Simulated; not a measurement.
# C₂H₁₀OSi₂: single points with varied inputs, part 2 of 2

Gaussian basis; the settings change from run to run. The steps go on from the part before.

## Step 8: RPA/6-31++G**

This run has unrestricted orbitals, correlated electrons set to outside_noble_gas, the search for lower states set to light.

File in.yaml:

```yaml
crystal:
  periodic: [false, false, false]
  atoms:
    - {symbol: C, position_ang: [-2.721477, 0.236826, -0.218873]}
    - {symbol: Si, position_ang: [-1.284367, -0.694605, -0.945511]}
    - {symbol: O, position_ang: [0.086734, -0.416326, -0.095071]}
    - {symbol: Si, position_ang: [1.309239, 0.632931, 0.194579]}
    - {symbol: C, position_ang: [2.708085, -0.267061, 1.019978]}
    - {symbol: H, position_ang: [-2.887355, -0.050337, 0.822167]}
    - {symbol: H, position_ang: [-2.549771, 1.315499, -0.253140]}
    - {symbol: H, position_ang: [-3.635200, 0.022165, -0.780303]}
    - {symbol: H, position_ang: [-1.541878, -2.157924, -0.904973]}
    - {symbol: H, position_ang: [-1.076638, -0.282911, -2.362617]}
    - {symbol: H, position_ang: [1.757827, 1.234686, -1.092938]}
    - {symbol: H, position_ang: [0.812613, 1.731956, 1.069717]}
    - {symbol: H, position_ang: [2.380880, -0.711052, 1.963004]}
    - {symbol: H, position_ang: [3.089153, -1.065489, 0.379119]}
    - {symbol: H, position_ang: [3.530455, 0.420939, 1.234262]}
basis:
  gaussian: {orbitals: "6-31++G**"}
magnetization: {spin_polarized: true, initial_magnetization: 0}
hamiltonian: {xc: {name: HF}}
correlation: {method: rpa, electrons: outside_noble_gas}
scf: {lower_state_search: light}
```

Started as:

```sh
$ dft run in.yaml --threads 2 --pin off --events-out ev --progress --plain --max-ram 32768MiB --backend cpu
```

What it wrote:

```text
Functional definition: HF
  name "HF"
  cite "Fock, Z. Phys. 61, 126 (1930) doi:10.1007/BF01340294"
  parent pbe
  exchange = exact_x
  correlation = 0
1453 factors; integrals over basis functions are off by at most 1.6e-3 eV
mean field evaluation 1: about -19977.6743 eV, gradient 3.5e1 eV
mean field evaluation 2: about -19977.7513 eV, gradient 3.5e1 eV
mean field evaluation 4: about -19983.4282 eV, gradient 3.6e0 eV
mean field evaluation 8: about -19983.5079 eV, gradient 2.4e-4 eV
mean field -19983.50788907 eV, -734.3803696153 hartree, gradient 2.3e-6 eV, S^2 0.000000; 0 other end points of the search recorded, 0 dependent functions left out
13 core orbitals not correlated: weight in the atoms' cores, before any rotation towards them, 1.000 or more for the frozen orbitals, at most 0.000 for the correlated occupied ones
reference -19983.50788907 eV, -734.3803696153 hartree; 16, 16 occupied and 134, 134 virtual orbitals, 1453 factors
Total energy: -20005.92157292 eV, -735.2040573041 hartree
```

It took 5.5 s on 2 threads of AMD EPYC 7R13, shared host.

⟨S²⟩ 0.000.

## Step 9: r2SCAN0/cc-pVTZ-DK

Set apart from the defaults: unrestricted orbitals, D4 dispersion.

in.yaml, as its differences from that of step 8:

```diff
@@ -19,6 +19,5 @@
 basis:
-  gaussian: {orbitals: "6-31++G**"}
+  gaussian: {orbitals: cc-pVTZ-DK}
 magnetization: {spin_polarized: true, initial_magnetization: 0}
-hamiltonian: {xc: {name: HF}}
-correlation: {method: rpa, electrons: outside_noble_gas}
-scf: {lower_state_search: light}
+hamiltonian: {xc: {name: r2SCAN0}, dispersion: d4}
+output: {forces: true}
```

Started as:

```sh
$ dft run in.yaml --threads 2 --pin off --events-out ev --progress --plain --max-ram 32768MiB --backend cuda --devices 0, --max-vram 18GiB
```

What it wrote, cut to the lines that bear on the results:

```text
Functional definition: r2SCAN0
  name "r2SCAN0"
  cite "Bursch, Neugebauer, Ehlert & Grimme, J. Chem. Phys. 156, 134105 (2022) doi:10.1063/5.0086040"
  cite "Furness, Kaplan, Ning, Perdew & Sun, J. Phys. Chem. Lett. 11, 8208 (2020) doi:10.1021/acs.jpclett.0c02405"
  cite "Furness, Kaplan, Ning, Perdew & Sun, J. Phys. Chem. Lett. 11, 9248 (2020) doi:10.1021/acs.jpclett.0c03077"
  parent r2scan
[...]
1685 factors; their error is unknown
[...]
mean field -20075.34674003 eV, -737.7553851373 hartree, gradient 2.4e-5 eV, S^2 0.000000; 0 other end points of the search recorded, 0 dependent functions left out
[...]
reference -20075.34675400 eV, -737.7553856507 hartree; 29, 29 occupied and 269, 269 virtual orbitals, 1685 factors
Total energy: -20075.44144026 eV, -737.7588653066 hartree
Relativity: scalar
[...]
Atom 5 at    -2.887355    -0.050337     0.822167 Å, force     0.024862     0.052395    -0.174433 eV/Å
Atom 6 at    -2.549771     1.315499    -0.253140 Å, force    -0.033195    -0.178785     0.008707 eV/Å
Atom 7 at    -3.635200     0.022165    -0.780303 Å, force     0.150351     0.044203     0.102500 eV/Å
Atom 8 at    -1.541878    -2.157924    -0.904973 Å, force     0.014290     0.090256    -0.007266 eV/Å
Atom 9 at    -1.076638    -0.282911    -2.362617 Å, force    -0.011522    -0.027436     0.080435 eV/Å
Atom 10 at     1.757827     1.234686    -1.092938 Å, force    -0.026041    -0.032601     0.074500 eV/Å
Atom 11 at     0.812613     1.731956     1.069717 Å, force     0.030776    -0.061638    -0.052845 eV/Å
Atom 12 at     2.380880    -0.711052     1.963004 Å, force     0.058802     0.072369    -0.159403 eV/Å
Atom 13 at     3.089153    -1.065489     0.379119 Å, force    -0.062327     0.133179     0.112586 eV/Å
Atom 14 at     3.530455     0.420939     1.234262 Å, force    -0.133880    -0.125895    -0.032076 eV/Å
Dipole moment:    -0.012917     0.040758     0.100739 e Å
```

It took 25 s on 1 × H100 (card shared with other runs) with 2 threads of AMD EPYC 7R13, shared host; peak host memory 0.97 GiB.

Largest force 0.187 eV/Å, dipole 0.53 D, ⟨S²⟩ 0.000.

## Step 10: r2SCANh/6-31G

This run has atoms shaken by 0.08 Å, a grid of angular degree 11, D3(BJ) with three-body dispersion, high accuracy, the search for lower states set to full.

File in.yaml:

```yaml
crystal:
  periodic: [false, false, false]
  atoms:
    - {symbol: C, position_ang: [-2.802764, 0.219553, -0.290591]}
    - {symbol: Si, position_ang: [-1.270031, -0.649082, -1.094941]}
    - {symbol: O, position_ang: [-0.034441, -0.436614, -0.023757]}
    - {symbol: Si, position_ang: [1.388648, 0.649249, 0.224514]}
    - {symbol: C, position_ang: [2.882399, -0.307409, 0.930705]}
    - {symbol: H, position_ang: [-3.009322, -0.116488, 0.925676]}
    - {symbol: H, position_ang: [-2.558153, 1.127861, -0.251374]}
    - {symbol: H, position_ang: [-3.633615, 0.046302, -0.691365]}
    - {symbol: H, position_ang: [-1.527935, -2.000338, -0.860280]}
    - {symbol: H, position_ang: [-1.120761, -0.262659, -2.307272]}
    - {symbol: H, position_ang: [1.749795, 1.187898, -1.040892]}
    - {symbol: H, position_ang: [0.831787, 1.908594, 1.153290]}
    - {symbol: H, position_ang: [2.478136, -0.731503, 2.063984]}
    - {symbol: H, position_ang: [3.081777, -1.037348, 0.325004]}
    - {symbol: H, position_ang: [3.497988, 0.189682, 1.280145]}
basis:
  gaussian: {orbitals: 6-31G, final_grid: {core_spheres: 5, valence_spheres: 4, degree: 11}}
hamiltonian: {xc: {name: r2SCANh}, dispersion: d3bjatm}
accuracy: high
scf: {lower_state_search: full}
output: {forces: true}
```

Started as:

```sh
$ dft run in.yaml --threads 2 --pin off --events-out ev --progress --plain --max-ram 32768MiB --backend cpu
```

What it wrote, cut to the lines that bear on the results:

```text
Functional definition: r2SCANh
  name "r2SCANh"
  cite "Bursch, Neugebauer, Ehlert & Grimme, J. Chem. Phys. 156, 134105 (2022) doi:10.1063/5.0086040"
  cite "Furness, Kaplan, Ning, Perdew & Sun, J. Phys. Chem. Lett. 11, 8208 (2020) doi:10.1021/acs.jpclett.0c02405"
  cite "Furness, Kaplan, Ning, Perdew & Sun, J. Phys. Chem. Lett. 11, 9248 (2020) doi:10.1021/acs.jpclett.0c03077"
  parent r2scan
[...]
1932 factors; integrals over basis functions are off by at most 6.1e-9 eV
[...]
mean field -20028.08012227 eV, -736.0183689730 hartree, gradient 1.8e-8 eV, S^2 0.000000; 0 other end points of the search recorded, 0 dependent functions left out
[...]
reference -20028.08012283 eV, -736.0183689936 hartree; 29, 29 occupied and 44, 44 virtual orbitals, 1932 factors
Total energy: -20028.17758310 eV, -736.0219505925 hartree
[...]
Atom 5 at    -3.009322    -0.116488     0.925676 Å, force     1.069363     0.652735    -3.469251 eV/Å
Atom 6 at    -2.558153     1.127861    -0.251374 Å, force     1.546881     8.171399     0.383275 eV/Å
Atom 7 at    -3.633615     0.046302    -0.691365 Å, force    -7.249878    -1.365059    -3.989415 eV/Å
Atom 8 at    -1.527935    -2.000338    -0.860280 Å, force    -0.423368    -2.481302    -0.464878 eV/Å
Atom 9 at    -1.120761    -0.262659    -2.307272 Å, force     0.984045     1.932252    -5.973787 eV/Å
Atom 10 at     1.749795     1.187898    -1.040892 Å, force     0.344356     0.667650    -1.609973 eV/Å
Atom 11 at     0.831787     1.908594     1.153290 Å, force     0.831704    -1.461864    -0.932575 eV/Å
Atom 12 at     2.478136    -0.731503     2.063984 Å, force     0.685587     0.379684    -3.354815 eV/Å
Atom 13 at     3.081777    -1.037348     0.325004 Å, force     1.767891    -4.492889    -3.390841 eV/Å
Atom 14 at     3.497988     0.189682     1.280145 Å, force    11.903089     9.280013     5.022790 eV/Å
Dipole moment:     0.281478     0.169857    -0.213265 e Å
```

Run time: 4.1 s. Hardware: 2 threads of AMD EPYC 7R13, shared host.

Largest force 15.907 eV/Å, dipole 1.88 D.

## Step 11: All runs side by side

| level | charge | multiplicity | geometry | functions | energy (eV) | time |
| --- | --- | --- | --- | --- | --- | --- |
| BLYP/def2-TZVPD | 0 | 1 | shaken | 290 | -20042.178 | 15 s |
| r2SCANh/def2-SVP | 1 | 2 | relaxed | 128 | -20019.822 | 27 s |
| LC-wPBE/STO-3G | 0 | 1 | scaled | 43 | -19795.533 | 1.7 s |
| BLYP/aug-pcseg-2 | 0 | 1 | scaled | 468 | -20039.873 | 19 s |
| B97M-V/def2-mTZVP | 0 | 1 | relaxed | 136 | -20039.168 | 8.5 s |
| wB97M-V/x2c-TZVPPall | 0 | 3 | relaxed | 317 | -20068.660 | 42 s |
| RPA/6-31++G** | 0 | 1 | relaxed | 163 | -20005.922 | 5.5 s |
| r2SCAN0/cc-pVTZ-DK | 0 | 1 | relaxed | 298 | -20075.441 | 25 s |
| r2SCANh/6-31G | 0 | 1 | shaken | 73 | -20028.178 | 4.1 s |

## Step 12: What came out

The summary covers parts 1 to 2.

| quantity | value |
| --- | --- |
| runs | 9 |
| quickest | LC-wPBE/STO-3G, 1.7 s |
| slowest | wB97M-V/x2c-TZVPPall, 42 s |
| spread of total energies, same state and geometry | 69.5 eV |

What this shows: wB97M-V/x2c-TZVPPall took 25 times as long as LC-wPBE/STO-3G. The jobs differ in tasks and options as well as level. Total energies at one charge and spin differ by 70 eV between levels, so only differences within one level mean anything. Some of these runs are scalar-relativistic and others not, which shifts the totals of all-electron atoms past neon by eV; core potentials, where a basis has them, take the core out of the total altogether. At the PBE0-D4/def2-TZVP geometry and in the same state, runs without warnings or point charges leave forces up to 0.19 eV/Å (r2SCAN0/cc-pVTZ-DK), against 15.9 eV/Å where the atoms were moved.
